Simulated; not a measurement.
# ClFH4Si3: single points with varied inputs

How do the results and run time of ClFH4Si3 respond when the settings are drawn wide?

Computed with an electronic-structure code, Gaussian basis. Level: the settings change from run to run.

### Step 1. The relaxed structure

An earlier PBE0-D4 in a triple-zeta def2 set relaxation fixed the geometry.

SMILES `F[Si@H]1[SiH2][Si@@H]1Cl`, 9 atoms, charge 0, spin multiplicity 1.

Atoms are counted from 1 here; the program's logs count them from 0.

Bond lengths: F1–Si2 1.599 Å, Si2–Si3 2.331 Å, Si2–Si4 2.284 Å, Si2–H6 1.485 Å, Si3–Si4 2.363 Å, Si3–H7 1.485 Å, Si3–H8 1.485 Å, Si4–Cl5 2.052 Å, Si4–H9 1.485 Å. Angles: F1–Si2–Si3 131.0°, F1–Si2–Si4 129.7°, F1–Si2–H6 109.8°, Si3–Si2–Si4 61.6°, Si3–Si2–H6 105.6°, Si4–Si2–H6 110.8°, Si2–Si3–Si4 58.2°, Si2–Si3–H7 116.4°, Si2–Si3–H8 124.0°, Si4–Si3–H7 128.1°, Si4–Si3–H8 109.6°, H7–Si3–H8 111.7°, Si2–Si4–Si3 60.2°, Si2–Si4–Cl5 126.8°, Si2–Si4–H9 115.5°, Si3–Si4–Cl5 130.8°, Si3–Si4–H9 104.9°, Cl5–Si4–H9 110.0°.

Geometry (Å):

```xyz
9

F    -1.2658   -0.3601    2.4424
Si   -0.4293    0.2905    1.2450
Si    1.2449   -0.6007   -0.1098
Si   -0.7916    0.1946   -1.0078
Cl   -1.1802    1.7742   -2.2594
H     0.0554    1.6368    1.6442
H     2.5603    0.0877   -0.0730
H     1.3902   -2.0485   -0.4086
H    -1.4954   -1.0208   -1.4901
```

### Step 2. wB97X-V/aug-cc-pVTZ

File in.yaml:

```yaml
crystal:
  periodic: [false, false, false]
  atoms:
    - {symbol: F, position_ang: [-1.265761, -0.360081, 2.442421]}
    - {symbol: Si, position_ang: [-0.429296, 0.290544, 1.245033]}
    - {symbol: Si, position_ang: [1.244899, -0.600661, -0.109842]}
    - {symbol: Si, position_ang: [-0.791570, 0.194580, -1.007771]}
    - {symbol: Cl, position_ang: [-1.180158, 1.774161, -2.259398]}
    - {symbol: H, position_ang: [0.055374, 1.636797, 1.644173]}
    - {symbol: H, position_ang: [2.560320, 0.087727, -0.072965]}
    - {symbol: H, position_ang: [1.390174, -2.048515, -0.408635]}
    - {symbol: H, position_ang: [-1.495381, -1.020753, -1.490115]}
basis:
  gaussian: {orbitals: aug-cc-pVTZ}
hamiltonian: {xc: {name: wB97X-V}}
output: {forces: true}
```

Command:

```sh
dft run in.yaml --threads 4 --pin off --events-out ev --progress --plain --max-ram 10444MiB
```

Log:

```text
Functional definition: wB97X-V
  name "wB97X-V"
  cite "Mardirossian & Head-Gordon, Phys. Chem. Chem. Phys. 16, 9904 (2014) doi:10.1039/C3CP54374A"
  cite "Becke, J. Chem. Phys. 107, 8554 (1997) doi:10.1063/1.475007"
  cite "Vydrov & Van Voorhis, J. Chem. Phys. 133, 244103 (2010) doi:10.1063/1.3521275"
  parameter omega = 0.3/bohr
  parameter cx = 0.167
  parameter cx1 = 0.603
  parameter cx2 = 1.194
  parameter css0 = 0.556
  parameter css1 = -0.257
  parameter cos0 = 1.219
  parameter cos1 = -1.850
  parameter b = 6.0
  parameter c = 0.01
  exchange = spin_sum(e_x_unif_sr(omega)*poly(b97_u_x, 1 - cx, cx1, cx2)) + cx*exact_x_sr(omega) + exact_x_lr(omega)
  correlation = spin_sum(e_c_pw_same_spin*poly(b97_u_same, css0, css1))
      + integral(e_c_pw_opposite_spin*poly(b97_u_opposite, cos0, cos1)) + vv10(b, c)
1853 factors; their error is unknown
566 factors; integrals over basis functions are off by at most 2.1e-5 eV
mean field evaluation 1: about -38933.2861 eV, gradient 3.2e1 eV
mean field evaluation 2: about -38933.4669 eV, gradient 3.7e1 eV
mean field evaluation 4: about -38935.2204 eV, gradient 1.0e0 eV
mean field evaluation 8: about -38935.3219 eV, gradient 1.7e-1 eV
mean field evaluation 16: about -38935.3221 eV, gradient 7.3e-5 eV
mean field -38935.32205439 eV, -1430.8466941895 hartree, gradient 7.3e-5 eV, S^2 0.000000; 0 other end points of the search recorded, 0 dependent functions left out
the calculation of the forces begins
reference -38935.32205045 eV, -1430.8466940447 hartree; 36, 36 occupied and 302, 302 virtual orbitals, 1853 factors
Total energy: -38935.32205045 eV, -1430.8466940447 hartree
Atom 0 at    -1.265761    -0.360081     2.442421 Å, force    -0.249175    -0.200431     0.325247 eV/Å
Atom 1 at    -0.429296     0.290544     1.245033 Å, force     0.270124     0.240985    -0.242757 eV/Å
Atom 2 at     1.244899    -0.600661    -0.109842 Å, force     0.040573    -0.024489    -0.031824 eV/Å
Atom 3 at    -0.791570     0.194580    -1.007771 Å, force     0.030517    -0.199943     0.025879 eV/Å
Atom 4 at    -1.180158     1.774161    -2.259398 Å, force    -0.025280     0.140756    -0.092915 eV/Å
Atom 5 at     0.055374     1.636797     1.644173 Å, force    -0.019092    -0.001826     0.009871 eV/Å
Atom 6 at     2.560320     0.087727    -0.072965 Å, force    -0.028810     0.003229    -0.012584 eV/Å
Atom 7 at     1.390174    -2.048515    -0.408635 Å, force    -0.003676     0.012643     0.021691 eV/Å
Atom 8 at    -1.495381    -1.020753    -1.490115 Å, force    -0.015181     0.029075    -0.002609 eV/Å
Dipole moment:     0.228398    -0.107234    -0.031047 e Å
```

Run time: 23 s. Hardware: 4 threads of Arm Neoverse V2, shared host; peak memory 2 GiB.

Largest force 0.456 eV/Å, dipole 1.22 D.

### Step 3. CCSD(T)/aug-cc-pVDZ

This run has charge -1, multiplicity 2, atoms shaken by 0.15 Å, a grid of angular degree 47, finite nuclei, relativity set to none.

File in.yaml:

```yaml
crystal:
  periodic: [false, false, false]
  atoms:
    - {symbol: F, position_ang: [-1.046646, -0.328849, 2.532595]}
    - {symbol: Si, position_ang: [-0.449804, 0.250622, 1.318218]}
    - {symbol: Si, position_ang: [1.188966, -0.478449, -0.214322]}
    - {symbol: Si, position_ang: [-0.814591, 0.138324, -0.931595]}
    - {symbol: Cl, position_ang: [-1.043866, 1.736684, -2.218457]}
    - {symbol: H, position_ang: [0.081633, 1.819183, 1.563556]}
    - {symbol: H, position_ang: [2.431440, 0.063791, 0.045162]}
    - {symbol: H, position_ang: [1.503393, -2.220782, 0.046664]}
    - {symbol: H, position_ang: [-1.360866, -0.975607, -0.988075]}
basis:
  gaussian: {orbitals: aug-cc-pVDZ, final_grid: {core_spheres: 20, valence_spheres: 16, degree: 47}, nuclear_model: gaussian}
total_charge: -1
magnetization: {spin_polarized: true, initial_magnetization: 1}
hamiltonian: {xc: {name: HF}, pseudopotentials: {relativity: none}}
correlation: {method: ccsd_t}
```

Same command.

Log, cut to the lines that bear on the results:

```text
Functional definition: HF
  name "HF"
  cite "Fock, Z. Phys. 61, 126 (1930) doi:10.1007/BF01340294"
  parent pbe
[...]
1647 factors; integrals over basis functions are off by at most 6.9e-4 eV
[...]
mean field -38858.01783265 eV, -1428.0058164393 hartree, gradient 2.9e-6 eV, S^2 0.778943; 10 other end points of the search recorded, 0 dependent functions left out
21 core orbitals not correlated: weight in the atoms' cores, before any rotation towards them, 1.000 or more for the frozen orbitals, at most 0.000 for the correlated occupied ones
reference -38858.01783265 eV, -1428.0058164393 hartree; 16, 15 occupied and 130, 131 virtual orbitals, 1647 factors
second order -18.42767928 eV of doubles, -0.00000000 eV of singles
cycle   1  -19.27964894 eV  change   -8.5e-1 eV  update   1.2e-1
[...]
cycle  16  -19.93425402 eV  change    1.5e-5 eV  update   2.7e-5
perturbative correction -0.73879510 eV, -0.0271502191 hartree
Total energy: -38878.69088176 eV, -1428.7655369816 hartree
```

Wall time 2.9 min (4 threads of Arm Neoverse V2, shared host); peak memory 3.5 GiB.

⟨S²⟩ 0.779, T1 0.021.

### Step 4. wB97X/pcseg-2

This run has multiplicity 3, restricted open-shell orbitals.

File in.yaml:

```yaml
crystal:
  periodic: [false, false, false]
  atoms:
    - {symbol: F, position_ang: [-1.265761, -0.360081, 2.442421]}
    - {symbol: Si, position_ang: [-0.429296, 0.290544, 1.245033]}
    - {symbol: Si, position_ang: [1.244899, -0.600661, -0.109842]}
    - {symbol: Si, position_ang: [-0.791570, 0.194580, -1.007771]}
    - {symbol: Cl, position_ang: [-1.180158, 1.774161, -2.259398]}
    - {symbol: H, position_ang: [0.055374, 1.636797, 1.644173]}
    - {symbol: H, position_ang: [2.560320, 0.087727, -0.072965]}
    - {symbol: H, position_ang: [1.390174, -2.048515, -0.408635]}
    - {symbol: H, position_ang: [-1.495381, -1.020753, -1.490115]}
basis:
  gaussian: {orbitals: pcseg-2}
magnetization: {spin_polarized: false, initial_magnetization: 2}
hamiltonian: {xc: {name: wB97X}}
```

The command is unchanged.

Log, cut to the lines that bear on the results:

```text
Functional definition: wB97X
  name "wB97X"
  cite "Chai & Head-Gordon, J. Chem. Phys. 128, 084106 (2008) doi:10.1063/1.2834918"
  cite "Becke, J. Chem. Phys. 107, 8554 (1997) doi:10.1063/1.475007"
[...]
  # The coefficients of nought are those of the uniform gas.
[...]
      + exact_x_lr(omega)
[...]
      + integral(e_c_pw_opposite_spin*poly(b97_u_opposite, 1, cos1, cos2, cos3, cos4))
1407 factors; their error is unknown
277 factors; integrals over basis functions are off by at most 4.7e-5 eV
[...]
mean field -38937.54819779 eV, -1430.9285034507 hartree, gradient 5.2e-6 eV, S^2 2.000000; 2 other end points of the search recorded, 0 dependent functions left out
reference -38937.54815760 eV, -1430.9285019737 hartree; 37, 35 occupied and 185, 187 virtual orbitals, 1407 factors
Total energy: -38937.54815760 eV, -1430.9285019737 hartree
```

Wall time 41 s (4 threads of Arm Neoverse V2, shared host); peak memory 1.5 GiB.

### Step 5. B97M-V/STO-3G

Set apart from the defaults: charge +1, multiplicity 2, restricted open-shell orbitals.

Changes to in.yaml since step 4:

```diff
@@ -13,4 +13,6 @@
 basis:
-  gaussian: {orbitals: pcseg-2}
-magnetization: {spin_polarized: false, initial_magnetization: 2}
-hamiltonian: {xc: {name: wB97X}}
+  gaussian: {orbitals: STO-3G}
+total_charge: 1
+magnetization: {spin_polarized: false, initial_magnetization: 1}
+hamiltonian: {xc: {name: B97M-V}}
+output: {forces: true}
```

Same command.

Log, cut to the lines that bear on the results:

```text
Functional definition: B97M-V
  name "B97M-V"
  cite "Mardirossian & Head-Gordon, J. Chem. Phys. 142, 074111 (2015) doi:10.1063/1.4907719"
  cite "Becke, J. Chem. Phys. 107, 8554 (1997) doi:10.1063/1.475007"
  cite "Vydrov & Van Voorhis, J. Chem. Phys. 133, 244103 (2010) doi:10.1063/1.3521275"
  # Of w^i u^j: cxij and so on, Table III.
[...]
  gx(w, u) = cx00 + cx01*u + cx02*u^2 + (cx10 + cx11*u)*w
  gss(w, u) = css00 + css02*u^2 + css10*w + (css32*w^3 + css42*w^4)*u^2
  gos(w, u) = cos00 + cos01*u + cos03*u^3 + cos10*w + cos32*w^3*u^2
[...]
      + integral(e_c_pw_mod_opposite_spin*gos(b97_w_opposite, b97_u_opposite)) + vv10(b, c)
511 factors; integrals over basis functions are off by at most 2.9e-5 eV
[...]
mean field -38478.47730011 eV, -1414.0579591305 hartree, gradient 4.5e-6 eV, S^2 0.750000; 7 other end points of the search recorded, 0 dependent functions left out
[...]
Total energy: -38478.47733604 eV, -1414.0579604506 hartree
Atom 0 at    -1.265761    -0.360081     2.442421 Å, force    -0.776894    -0.911358     0.741623 eV/Å
Atom 1 at    -0.429296     0.290544     1.245033 Å, force     1.666593     1.440991    -1.657430 eV/Å
Atom 2 at     1.244899    -0.600661    -0.109842 Å, force     1.239873    -0.775405     1.360949 eV/Å
Atom 3 at    -0.791570     0.194580    -1.007771 Å, force    -1.633176    -0.763420     0.646892 eV/Å
Atom 4 at    -1.180158     1.774161    -2.259398 Å, force     0.165326     0.437946    -0.461192 eV/Å
Atom 5 at     0.055374     1.636797     1.644173 Å, force    -0.216301    -0.580930    -0.228585 eV/Å
Atom 6 at     2.560320     0.087727    -0.072965 Å, force    -0.738665    -0.178026    -0.400449 eV/Å
Atom 7 at     1.390174    -2.048515    -0.408635 Å, force    -0.118484     0.768788    -0.005990 eV/Å
Atom 8 at    -1.495381    -1.020753    -1.490115 Å, force     0.411727     0.561414     0.004183 eV/Å
Dipole moment:     0.452276    -0.512479     0.426170 e Å
```

Run time: 18 s. Hardware: 4 threads of Arm Neoverse V2, shared host.

Largest force 2.757 eV/Å.

### Step 6. B3LYP/ANO-RCC-VTZP

Options: charge -1, multiplicity 2.

Changes to in.yaml since step 5:

```diff
@@ -13,6 +13,6 @@
 basis:
-  gaussian: {orbitals: STO-3G}
-total_charge: 1
-magnetization: {spin_polarized: false, initial_magnetization: 1}
-hamiltonian: {xc: {name: B97M-V}}
+  gaussian: {orbitals: ANO-RCC-VTZP}
+total_charge: -1
+magnetization: {spin_polarized: true, initial_magnetization: 1}
+hamiltonian: {xc: {name: B3LYP}}
 output: {forces: true}
```

The command is unchanged.

Log, cut to the lines that bear on the results:

```text
Functional definition: B3LYP
  name "B3LYP"
  cite "Stephens, Devlin, Chabalowski & Frisch, J. Phys. Chem. 98, 11623 (1994) doi:10.1021/j100096a001"
  cite "Becke, Phys. Rev. A 38, 3098 (1988) doi:10.1103/PhysRevA.38.3098"
  cite "Lee, Yang & Parr, Phys. Rev. B 37, 785 (1988) doi:10.1103/PhysRevB.37.785"
  cite "Vosko, Wilk & Nusair, Can. J. Phys. 58, 1200 (1980) doi:10.1139/p80-159"
[...]
1854 factors; their error is unknown
[...]
mean field -39035.35931345 eV, -1434.5229956524 hartree, gradient 3.2e-5 eV, S^2 0.753300; 6 other end points of the search recorded, 0 dependent functions left out
[...]
reference -39035.35966393 eV, -1434.5230085323 hartree; 37, 36 occupied and 185, 186 virtual orbitals, 1854 factors
Total energy: -39035.35966393 eV, -1434.5230085323 hartree
Relativity: scalar
Atom 0 at    -1.265761    -0.360081     2.442421 Å, force    -0.750826    -0.462116     1.760634 eV/Å
Atom 1 at    -0.429296     0.290544     1.245033 Å, force     0.751567    -0.103598    -2.414999 eV/Å
Atom 2 at     1.244899    -0.600661    -0.109842 Å, force    -1.018328     0.385671     0.120299 eV/Å
Atom 3 at    -0.791570     0.194580    -1.007771 Å, force     1.110195    -1.105630     2.240297 eV/Å
Atom 4 at    -1.180158     1.774161    -2.259398 Å, force    -0.485429     1.399274    -1.672075 eV/Å
Atom 5 at     0.055374     1.636797     1.644173 Å, force    -0.261281     0.080715     0.511299 eV/Å
Atom 6 at     2.560320     0.087727    -0.072965 Å, force     0.454310    -0.088476    -0.476787 eV/Å
Atom 7 at     1.390174    -2.048515    -0.408635 Å, force     0.532346    -0.330353     0.325335 eV/Å
Atom 8 at    -1.495381    -1.020753    -1.490115 Å, force    -0.332554     0.224512    -0.394003 eV/Å
Dipole moment:    -0.097750     0.103960    -0.085627 e Å
```

Wall time 27 s (4 threads of Arm Neoverse V2, shared host); peak memory 1.4 GiB.

Largest force 2.734 eV/Å, ⟨S²⟩ 0.753.

(Part 1 of 2 ends here.)
